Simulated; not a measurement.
# H₅InO₄Si: one molecule under many settings

Aim: run H₅InO₄Si under a spread of inputs, and see what each costs and gives.

Program: an electronic-structure code, Gaussian basis. Level of theory: the settings change from run to run. These are calculated values, not measurements.

**1. The molecule**

An earlier PBE0-D4 in a triple-zeta def2 set relaxation fixed the geometry. In takes a core potential in def2 sets; no spin-orbit term is included.

SMILES `O[Si](O)(O)[O][InH2]`, 11 atoms, charge 0, spin multiplicity 1.

Atoms are counted from 1 here; the program's logs count them from 0.

Bond lengths: O1–Si2 1.692 Å, O1–H7 0.959 Å, Si2–O3 1.634 Å, Si2–O4 1.632 Å, Si2–O5 1.591 Å, O3–H8 0.959 Å, O4–H9 0.958 Å, O5–In6 2.077 Å, In6–H10 1.707 Å, In6–H11 1.707 Å. Angles: Si2–O1–H7 118.8°, O1–Si2–O3 112.8°, O1–Si2–O4 103.8°, O1–Si2–O5 99.3°, O3–Si2–O4 105.7°, O3–Si2–O5 114.6°, O4–Si2–O5 120.2°, Si2–O3–H8 115.3°, Si2–O4–H9 116.4°, Si2–O5–In6 104.6°, O5–In6–H10 110.3°, O5–In6–H11 112.0°, H10–In6–H11 135.9°.

**2. B2PLYP/def2-mTZVP**

Options: the search for lower states set to off.

Input file in.yaml:

```yaml
crystal:
  periodic: [false, false, false]
  atoms:
    - {symbol: O, position_ang: [0.020047, -0.933669, -0.784711]}
    - {symbol: Si, position_ang: [-0.212363, -0.191069, 0.718277]}
    - {symbol: O, position_ang: [0.596384, -0.938037, 1.926000]}
    - {symbol: O, position_ang: [-1.795106, -0.434367, 1.030638]}
    - {symbol: O, position_ang: [0.318127, 1.267187, 0.368114]}
    - {symbol: In, position_ang: [0.635046, 1.231757, -1.684639]}
    - {symbol: H, position_ang: [-0.553067, -1.661353, -1.033908]}
    - {symbol: H, position_ang: [1.483667, -0.612881, 2.086601]}
    - {symbol: H, position_ang: [-2.040486, -0.511675, 1.953295]}
    - {symbol: H, position_ang: [2.300572, 1.072378, -2.024467]}
    - {symbol: H, position_ang: [-0.752820, 1.711730, -2.555210]}
basis:
  gaussian: {orbitals: def2-mTZVP}
hamiltonian: {xc: {name: B2PLYP}}
scf: {lower_state_search: off}
```

The run is started by

```
> dft run in.yaml --threads 4 --pin off --events-out ev --progress --plain --max-ram 11315MiB
```

The log of the run:

```text
Functional definition: B2PLYP
  name "B2PLYP"
  cite "Grimme, J. Chem. Phys. 124, 034108 (2006) doi:10.1063/1.2148954"
  cite "Becke, Phys. Rev. A 38, 3098 (1988) doi:10.1103/PhysRevA.38.3098"
  cite "Lee, Yang & Parr, Phys. Rev. B 37, 785 (1988) doi:10.1103/PhysRevB.37.785"
  parameter a = 0.53
  parameter c = 0.27
  exchange = (1 - a)*b88_x + a*exact_x
  correlation = (1 - c)*lyp_c + c*(mp2_os + mp2_ss)
these checks for a lower state are left out or cut short: stability, starts, cluster_reference, orbital_swaps, neighbouring_geometries, increment
1641 factors; integrals over basis functions are off by at most 1.1e-3 eV
mean field evaluation 1: about -21292.0350 eV, gradient 8.7e1 eV
mean field evaluation 2: about -21292.0669 eV, gradient 8.7e1 eV
mean field evaluation 4: about -21303.6439 eV, gradient 9.9e0 eV
mean field evaluation 8: about -21303.8163 eV, gradient 2.6e-1 eV
mean field evaluation 16: about -21303.8165 eV, gradient 6.8e-5 eV
mean field -21303.81648823 eV, -782.9008156970 hartree, gradient 5.8e-6 eV, S^2 0.000000; 0 other end points of the search recorded, 0 dependent functions left out
13 core orbitals not correlated: weight in the atoms' cores, before any rotation towards them, 1.000 or more for the frozen orbitals, at most 0.000 for the correlated occupied ones
reference -21303.81668807 eV, -782.9008230409 hartree; 23, 23 occupied and 133, 133 virtual orbitals, 1641 factors
second order -33.72963769 eV of doubles, -0.00000000 eV of singles
Total energy: -21312.92369025 eV, -783.2354991980 hartree
Checks for a lower state left out: stability, starts, cluster_reference, orbital_swaps, neighbouring_geometries, increment
```

It took 2.4 s on 4 threads of Arm Neoverse V2, shared host.

**3. B97/def2-TZVPP**

in.yaml: that of step 2 with these lines changed.

```diff
@@ -15,4 +15,3 @@
 basis:
-  gaussian: {orbitals: def2-mTZVP}
-hamiltonian: {xc: {name: B2PLYP}}
-scf: {lower_state_search: off}
+  gaussian: {orbitals: def2-TZVPP}
+hamiltonian: {xc: {name: B97}}
```

Launched as before.

The log of the run, cut to the lines that bear on the results:

```text
Functional definition: B97
  name "B97"
  cite "Becke, J. Chem. Phys. 107, 8554 (1997) doi:10.1063/1.475007"
[...]
      + integral(e_c_pw_opposite_spin*poly(b97_u_opposite, cos0, cos1, cos2))
1655 factors; their error is unknown
[...]
mean field -21327.74694200 eV, -783.7802436525 hartree, gradient 5.9e-5 eV, S^2 0.000000; 0 other end points of the search recorded, 0 dependent functions left out
reference -21327.74698010 eV, -783.7802450526 hartree; 36, 36 occupied and 250, 250 virtual orbitals, 1655 factors
Total energy: -21327.74698010 eV, -783.7802450526 hartree
```

Wall time 8.5 s (4 threads of Arm Neoverse V2, shared host); peak memory 0.79 GiB.

**4. wB97/def2-mTZVPP**

This run has multiplicity 3, a point charge of 0.50 e beside it.

in.yaml: that of step 3 with these lines changed.

```diff
@@ -15,3 +15,5 @@
 basis:
-  gaussian: {orbitals: def2-TZVPP}
-hamiltonian: {xc: {name: B97}}
+  gaussian: {orbitals: def2-mTZVPP, point_charges: [{charge: 0.50, position_ang: [4.829, 0.112, -0.307]}]}
+magnetization: {spin_polarized: true, initial_magnetization: 2}
+hamiltonian: {xc: {name: wB97}}
+output: {forces: true}
```

The command is unchanged.

The log of the run, cut to the lines that bear on the results:

```text
Functional definition: wB97
  name "wB97"
  cite "Chai & Head-Gordon, J. Chem. Phys. 128, 084106 (2008) doi:10.1063/1.2834918"
  cite "Becke, J. Chem. Phys. 107, 8554 (1997) doi:10.1063/1.475007"
[...]
  # The coefficients of nought are those of the uniform gas.
[...]
      + integral(e_c_pw_opposite_spin*poly(b97_u_opposite, 1, cos1, cos2, cos3, cos4))
1502 factors; their error is unknown
655 factors; integrals over basis functions are off by at most 1.3e-5 eV
[...]
mean field -21323.40685563 eV, -783.6207484202 hartree, gradient 1.5e-5 eV, S^2 2.020488; 6 other end points of the search recorded, 0 dependent functions left out
[...]
reference -21323.40685307 eV, -783.6207483259 hartree; 37, 35 occupied and 147, 149 virtual orbitals, 1502 factors
Total energy: -21323.40685307 eV, -783.6207483259 hartree
Atom 0 at     0.020047    -0.933669    -0.784711 Å, force     0.075116    -0.065635     0.406443 eV/Å
Atom 1 at    -0.212363    -0.191069     0.718277 Å, force    -1.055607    -1.803898     0.328969 eV/Å
Atom 2 at     0.596384    -0.938037     1.926000 Å, force     0.347146     0.106522     0.025634 eV/Å
Atom 3 at    -1.795106    -0.434367     1.030638 Å, force     0.022166     0.169941    -0.075257 eV/Å
Atom 4 at     0.318127     1.267187     0.368114 Å, force     0.238938     0.659520    -0.029839 eV/Å
Atom 5 at     0.635046     1.231757    -1.684639 Å, force     1.109309     2.094846     0.480977 eV/Å
Atom 6 at    -0.553067    -1.661353    -1.033908 Å, force    -0.096241    -0.109894    -0.113339 eV/Å
Atom 7 at     1.483667    -0.612881     2.086601 Å, force     0.069122    -0.052833     0.230839 eV/Å
Atom 8 at    -2.040486    -0.511675     1.953295 Å, force    -0.158225     0.001779     0.142655 eV/Å
Atom 9 at     2.300572     1.072378    -2.024467 Å, force     0.111777    -0.639404    -0.604660 eV/Å
Atom 10 at    -0.752820     1.711730    -2.555210 Å, force    -0.665384    -0.394126    -0.756103 eV/Å
Dipole moment:    -0.405176    -0.622866     0.106550 e Å
```

Run time: 40 s. Hardware: 4 threads of Arm Neoverse V2, shared host; peak memory 1.1 GiB.

Largest force 2.419 eV/Å, dipole 3.61 D, ⟨S²⟩ 2.020.

**5. r2SCAN/def2-TZVP**

in.yaml: that of step 4 with these lines changed.

```diff
@@ -15,5 +15,4 @@
 basis:
-  gaussian: {orbitals: def2-mTZVPP, point_charges: [{charge: 0.50, position_ang: [4.829, 0.112, -0.307]}]}
-magnetization: {spin_polarized: true, initial_magnetization: 2}
-hamiltonian: {xc: {name: wB97}}
+  gaussian: {orbitals: def2-TZVP}
+hamiltonian: {xc: {name: r2SCAN}}
 output: {forces: true}
```

Same command.

The log of the run, cut to the lines that bear on the results:

```text
Functional definition: r2SCAN
  name "r2SCAN"
  cite "Furness, Kaplan, Ning, Perdew & Sun, J. Phys. Chem. Lett. 11, 8208 (2020) doi:10.1021/acs.jpclett.0c02405"
  cite "Furness, Kaplan, Ning, Perdew & Sun, J. Phys. Chem. Lett. 11, 9248 (2020) doi:10.1021/acs.jpclett.0c03077"
  parent r2scan
[...]
1464 factors; their error is unknown
[...]
mean field -21328.60600535 eV, -783.8118136482 hartree, gradient 3.1e-5 eV, S^2 0.000000; 0 other end points of the search recorded, 0 dependent functions left out
[...]
reference -21328.60602351 eV, -783.8118143156 hartree; 36, 36 occupied and 205, 205 virtual orbitals, 1464 factors
Total energy: -21328.60602351 eV, -783.8118143156 hartree
Atom 0 at     0.020047    -0.933669    -0.784711 Å, force     0.101690     0.092659    -0.035983 eV/Å
Atom 1 at    -0.212363    -0.191069     0.718277 Å, force    -0.006557    -0.014327     0.012822 eV/Å
Atom 2 at     0.596384    -0.938037     1.926000 Å, force    -0.102476    -0.083951     0.039069 eV/Å
Atom 3 at    -1.795106    -0.434367     1.030638 Å, force    -0.029416    -0.008571    -0.124686 eV/Å
Atom 4 at     0.318127     1.267187     0.368114 Å, force     0.036741     0.127176     0.034831 eV/Å
Atom 5 at     0.635046     1.231757    -1.684639 Å, force     0.009902    -0.011260    -0.088858 eV/Å
Atom 6 at    -0.553067    -1.661353    -1.033908 Å, force    -0.095156    -0.125821    -0.047800 eV/Å
Atom 7 at     1.483667    -0.612881     2.086601 Å, force     0.138518     0.044963     0.026144 eV/Å
Atom 8 at    -2.040486    -0.511675     1.953295 Å, force    -0.041423    -0.010725     0.139056 eV/Å
Atom 9 at     2.300572     1.072378    -2.024467 Å, force    -0.023907    -0.001947     0.020647 eV/Å
Atom 10 at    -0.752820     1.711730    -2.555210 Å, force     0.012083    -0.008196     0.024758 eV/Å
Dipole moment:     0.048776    -0.244550    -0.089211 e Å
```

Run time: 5.5 s. Hardware: 4 threads of Arm Neoverse V2, shared host.

Largest force 0.165 eV/Å, dipole 1.27 D.

**6. wB97X/def2-TZVP**

This run has coordinates scaled by 1.12.

Input file in.yaml:

```yaml
crystal:
  periodic: [false, false, false]
  atoms:
    - {symbol: O, position_ang: [0.022452, -1.045709, -0.878876]}
    - {symbol: Si, position_ang: [-0.237846, -0.213998, 0.804470]}
    - {symbol: O, position_ang: [0.667950, -1.050602, 2.157120]}
    - {symbol: O, position_ang: [-2.010518, -0.486491, 1.154315]}
    - {symbol: O, position_ang: [0.356302, 1.419250, 0.412288]}
    - {symbol: In, position_ang: [0.711251, 1.379568, -1.886795]}
    - {symbol: H, position_ang: [-0.619435, -1.860716, -1.157977]}
    - {symbol: H, position_ang: [1.661707, -0.686427, 2.336993]}
    - {symbol: H, position_ang: [-2.285345, -0.573076, 2.187690]}
    - {symbol: H, position_ang: [2.576641, 1.201063, -2.267403]}
    - {symbol: H, position_ang: [-0.843159, 1.917138, -2.861836]}
basis:
  gaussian: {orbitals: def2-TZVP}
hamiltonian: {xc: {name: wB97X}}
```

Launched as before.

The log of the run, cut to the lines that bear on the results:

```text
Functional definition: wB97X
  name "wB97X"
  cite "Chai & Head-Gordon, J. Chem. Phys. 128, 084106 (2008) doi:10.1063/1.2834918"
  cite "Becke, J. Chem. Phys. 107, 8554 (1997) doi:10.1063/1.475007"
[...]
  # The coefficients of nought are those of the uniform gas.
[...]
      + exact_x_lr(omega)
[...]
      + integral(e_c_pw_opposite_spin*poly(b97_u_opposite, 1, cos1, cos2, cos3, cos4))
1513 factors; their error is unknown
352 factors; integrals over basis functions are off by at most 1.1e-5 eV
[...]
mean field -21326.34068274 eV, -783.7285645776 hartree, gradient 3.3e-5 eV, S^2 0.000000; 0 other end points of the search recorded, 0 dependent functions left out
reference -21326.34063364 eV, -783.7285627735 hartree; 36, 36 occupied and 205, 205 virtual orbitals, 1513 factors
Total energy: -21326.34063364 eV, -783.7285627735 hartree
```

It took 7.5 s on 4 threads of Arm Neoverse V2, shared host; peak memory 0.71 GiB.

**7. PBE/def2-SVPD**

Options: D3(BJ) dispersion.

Input file in.yaml:

```yaml
crystal:
  periodic: [false, false, false]
  atoms:
    - {symbol: O, position_ang: [0.020047, -0.933669, -0.784711]}
    - {symbol: Si, position_ang: [-0.212363, -0.191069, 0.718277]}
    - {symbol: O, position_ang: [0.596384, -0.938037, 1.926000]}
    - {symbol: O, position_ang: [-1.795106, -0.434367, 1.030638]}
    - {symbol: O, position_ang: [0.318127, 1.267187, 0.368114]}
    - {symbol: In, position_ang: [0.635046, 1.231757, -1.684639]}
    - {symbol: H, position_ang: [-0.553067, -1.661353, -1.033908]}
    - {symbol: H, position_ang: [1.483667, -0.612881, 2.086601]}
    - {symbol: H, position_ang: [-2.040486, -0.511675, 1.953295]}
    - {symbol: H, position_ang: [2.300572, 1.072378, -2.024467]}
    - {symbol: H, position_ang: [-0.752820, 1.711730, -2.555210]}
basis:
  gaussian: {orbitals: def2-SVPD}
hamiltonian: {xc: {name: PBE}, dispersion: d3bj}
output: {forces: true}
```

The command is unchanged.

The log of the run, cut to the lines that bear on the results:

```text
Functional definition: PBE
  name "PBE"
  cite "Perdew, Burke & Ernzerhof, Phys. Rev. Lett. 77, 3865 (1996) doi:10.1103/PhysRevLett.77.3865"
  parent pbe
[...]
1641 factors; their error is unknown
[...]
mean field -21305.52296437 eV, -782.9635275383 hartree, gradient 3.9e-5 eV, S^2 0.000000; 0 other end points of the search recorded, 0 dependent functions left out
[...]
reference -21305.52302948 eV, -782.9635299311 hartree; 36, 36 occupied and 152, 152 virtual orbitals, 1641 factors
Total energy: -21305.76961355 eV, -782.9725917285 hartree
Atom 0 at     0.020047    -0.933669    -0.784711 Å, force     0.406319    -0.136820    -0.734760 eV/Å
Atom 1 at    -0.212363    -0.191069     0.718277 Å, force    -0.042502    -0.098770     0.145129 eV/Å
Atom 2 at     0.596384    -0.938037     1.926000 Å, force     0.079096    -0.764036     0.858991 eV/Å
Atom 3 at    -1.795106    -0.434367     1.030638 Å, force    -1.067349    -0.191446    -0.289247 eV/Å
Atom 4 at     0.318127     1.267187     0.368114 Å, force     0.441023     1.430915     0.278486 eV/Å
Atom 5 at     0.635046     1.231757    -1.684639 Å, force     0.135727     0.128545    -0.639122 eV/Å
Atom 6 at    -0.553067    -1.661353    -1.033908 Å, force    -0.336017    -0.497264    -0.223925 eV/Å
Atom 7 at     1.483667    -0.612881     2.086601 Å, force     0.589656     0.160709     0.141303 eV/Å
Atom 8 at    -2.040486    -0.511675     1.953295 Å, force    -0.228678    -0.056615     0.585135 eV/Å
Atom 9 at     2.300572     1.072378    -2.024467 Å, force     0.207813    -0.029242    -0.026236 eV/Å
Atom 10 at    -0.752820     1.711730    -2.555210 Å, force    -0.185088     0.054024    -0.095754 eV/Å
Dipole moment:     0.050900    -0.236511    -0.115616 e Å
```

Wall time 2.4 s (4 threads of Arm Neoverse V2, shared host).

Largest force 1.523 eV/Å, dipole 1.29 D.

**8. r2SCAN50/def2-mTZVPP**

This run has atoms shaken by 0.08 Å, D3(BJ) dispersion, high accuracy.

Input file in.yaml:

```yaml
crystal:
  periodic: [false, false, false]
  atoms:
    - {symbol: O, position_ang: [-0.099431, -0.857490, -0.848685]}
    - {symbol: Si, position_ang: [-0.160588, -0.122969, 0.645422]}
    - {symbol: O, position_ang: [0.504806, -1.013729, 2.008067]}
    - {symbol: O, position_ang: [-1.827046, -0.504945, 1.047482]}
    - {symbol: O, position_ang: [0.392069, 1.257314, 0.379248]}
    - {symbol: In, position_ang: [0.654692, 1.278713, -1.573959]}
    - {symbol: H, position_ang: [-0.664379, -1.688656, -1.069347]}
    - {symbol: H, position_ang: [1.504836, -0.653631, 2.044103]}
    - {symbol: H, position_ang: [-2.121294, -0.328890, 2.046107]}
    - {symbol: H, position_ang: [2.263131, 1.133163, -2.042697]}
    - {symbol: H, position_ang: [-0.881983, 1.851190, -2.634650]}
basis:
  gaussian: {orbitals: def2-mTZVPP}
hamiltonian: {xc: {name: r2SCAN50}, dispersion: d3bj}
accuracy: high
```

Launched as before.

The log of the run, cut to the lines that bear on the results:

```text
Warning: the engine holds no damping parameters fitted to this dispersion correction and functional, so the run takes those fitted to r2scan50 beside the three-body term, which d3bj leaves out (hamiltonian.dispersion, under Limitations)
Functional definition: r2SCAN50
  name "r2SCAN50"
  cite "Bursch, Neugebauer, Ehlert & Grimme, J. Chem. Phys. 156, 134105 (2022) doi:10.1063/5.0086040"
  cite "Furness, Kaplan, Ning, Perdew & Sun, J. Phys. Chem. Lett. 11, 8208 (2020) doi:10.1021/acs.jpclett.0c02405"
  cite "Furness, Kaplan, Ning, Perdew & Sun, J. Phys. Chem. Lett. 11, 9248 (2020) doi:10.1021/acs.jpclett.0c03077"
  parent r2scan
[...]
3789 factors; integrals over basis functions are off by at most 5.1e-9 eV
[...]
mean field -21321.48337917 eV, -783.5500619641 hartree, gradient 8.7e-8 eV, S^2 0.000000; 0 other end points of the search recorded, 0 dependent functions left out
reference -21321.48338018 eV, -783.5500620012 hartree; 36, 36 occupied and 148, 148 virtual orbitals, 3789 factors
Total energy: -21321.57977935 eV, -783.5536046053 hartree
```

It took 15 s on 4 threads of Arm Neoverse V2, shared host; peak memory 1.3 GiB.

**9. CAM-B3LYP/x2c-TZVPPall**

This run has charge +1, multiplicity 2, restricted open-shell orbitals, D3(BJ) with three-body dispersion.

Input file in.yaml:

```yaml
crystal:
  periodic: [false, false, false]
  atoms:
    - {symbol: O, position_ang: [0.020047, -0.933669, -0.784711]}
    - {symbol: Si, position_ang: [-0.212363, -0.191069, 0.718277]}
    - {symbol: O, position_ang: [0.596384, -0.938037, 1.926000]}
    - {symbol: O, position_ang: [-1.795106, -0.434367, 1.030638]}
    - {symbol: O, position_ang: [0.318127, 1.267187, 0.368114]}
    - {symbol: In, position_ang: [0.635046, 1.231757, -1.684639]}
    - {symbol: H, position_ang: [-0.553067, -1.661353, -1.033908]}
    - {symbol: H, position_ang: [1.483667, -0.612881, 2.086601]}
    - {symbol: H, position_ang: [-2.040486, -0.511675, 1.953295]}
    - {symbol: H, position_ang: [2.300572, 1.072378, -2.024467]}
    - {symbol: H, position_ang: [-0.752820, 1.711730, -2.555210]}
basis:
  gaussian: {orbitals: x2c-TZVPPall}
total_charge: 1
magnetization: {spin_polarized: false, initial_magnetization: 1}
hamiltonian: {xc: {name: CAM-B3LYP}, dispersion: d3bjatm}
output: {forces: true}
```

The command is unchanged.

The log of the run, cut to the lines that bear on the results:

```text
Functional definition: CAM-B3LYP
  name "CAM-B3LYP"
  cite "Yanai, Tew & Handy, Chem. Phys. Lett. 393, 51 (2004) doi:10.1016/j.cplett.2004.06.011"
  cite "Iikura, Tsuneda, Yanai & Hirao, J. Chem. Phys. 115, 3540 (2001) doi:10.1063/1.1383587"
  cite "Becke, Phys. Rev. A 38, 3098 (1988) doi:10.1103/PhysRevA.38.3098"
  cite "Lee, Yang & Parr, Phys. Rev. B 37, 785 (1988) doi:10.1103/PhysRevB.37.785"
  cite "Vosko, Wilk & Nusair, Can. J. Phys. 58, 1200 (1980) doi:10.1139/p80-159"
[...]
  # Exact exchange under (alpha + beta erf(omega r))/r, Becke's under what is left of 1/r.
[...]
1856 factors; their error is unknown
383 factors; integrals over basis functions are off by at most 1.0e-5 eV
[...]
mean field -176207.59943324 eV, -6475.5098413710 hartree, gradient 1.2e-5 eV, S^2 0.750000; 8 other end points of the search recorded, 0 dependent functions left out
[...]
Atom 1 at    -0.212363    -0.191069     0.718277 Å, force    -1.589975    -4.442246     1.375186 eV/Å
Atom 2 at     0.596384    -0.938037     1.926000 Å, force    -0.124118     1.113133    -1.006033 eV/Å
Atom 3 at    -1.795106    -0.434367     1.030638 Å, force     0.971441     0.688551    -0.494544 eV/Å
Atom 4 at     0.318127     1.267187     0.368114 Å, force     0.480576     1.976345    -0.490271 eV/Å
Atom 5 at     0.635046     1.231757    -1.684639 Å, force     0.110907    -0.302365    -0.370716 eV/Å
Atom 6 at    -0.553067    -1.661353    -1.033908 Å, force    -0.045433    -0.166109    -0.109520 eV/Å
Atom 7 at     1.483667    -0.612881     2.086601 Å, force     0.301726    -0.248206     0.377812 eV/Å
Atom 8 at    -2.040486    -0.511675     1.953295 Å, force    -0.235289     0.020351     0.235071 eV/Å
Atom 9 at     2.300572     1.072378    -2.024467 Å, force     0.011436     0.054895     0.014184 eV/Å
Atom 10 at    -0.752820     1.711730    -2.555210 Å, force    -0.031176     0.088928     0.028225 eV/Å
Dipole moment:     0.135818     0.056367    -0.193345 e Å
```

Run time: 66 s. Hardware: 4 threads of Arm Neoverse V2, shared host; peak memory 2.2 GiB.

Largest force 4.915 eV/Å.

**10. All runs side by side**

```csv
level,charge,multiplicity,geometry,functions,energy (eV),time
B2PLYP/def2-mTZVP,0,1,relaxed,169,-21312.924,2.4 s
B97/def2-TZVPP,0,1,relaxed,286,-21327.747,8.5 s
wB97/def2-mTZVPP,0,3,"relaxed, point charge",184,-21323.407,40 s
r2SCAN/def2-TZVP,0,1,relaxed,241,-21328.606,5.5 s
wB97X/def2-TZVP,0,1,scaled,241,-21326.341,7.5 s
PBE/def2-SVPD,0,1,relaxed,188,-21305.770,2.4 s
r2SCAN50/def2-mTZVPP,0,1,shaken,184,-21321.580,15 s
CAM-B3LYP/x2c-TZVPPall,1,2,relaxed,296,-176207.824,66 s
```

**11. Outcome**

| quantity | value |
| --- | --- |
| runs | 8 |
| quickest | PBE/def2-SVPD, 2.4 s |
| slowest | CAM-B3LYP/x2c-TZVPPall, 66 s |
| spread of total energies, same state and geometry | 22.8 eV |
| dipole, same state and geometry | 1.27 to 1.29 D |

Run time spans a factor of 27, from PBE/def2-SVPD to CAM-B3LYP/x2c-TZVPPall. The jobs differ in tasks and options as well as level. The totals spread over 23 eV; they can't be compared across methods or bases. At the PBE0-D4/def2-TZVP geometry and in the same state, the sound runs without point charges leave forces up to 1.52 eV/Å (PBE/def2-SVPD).
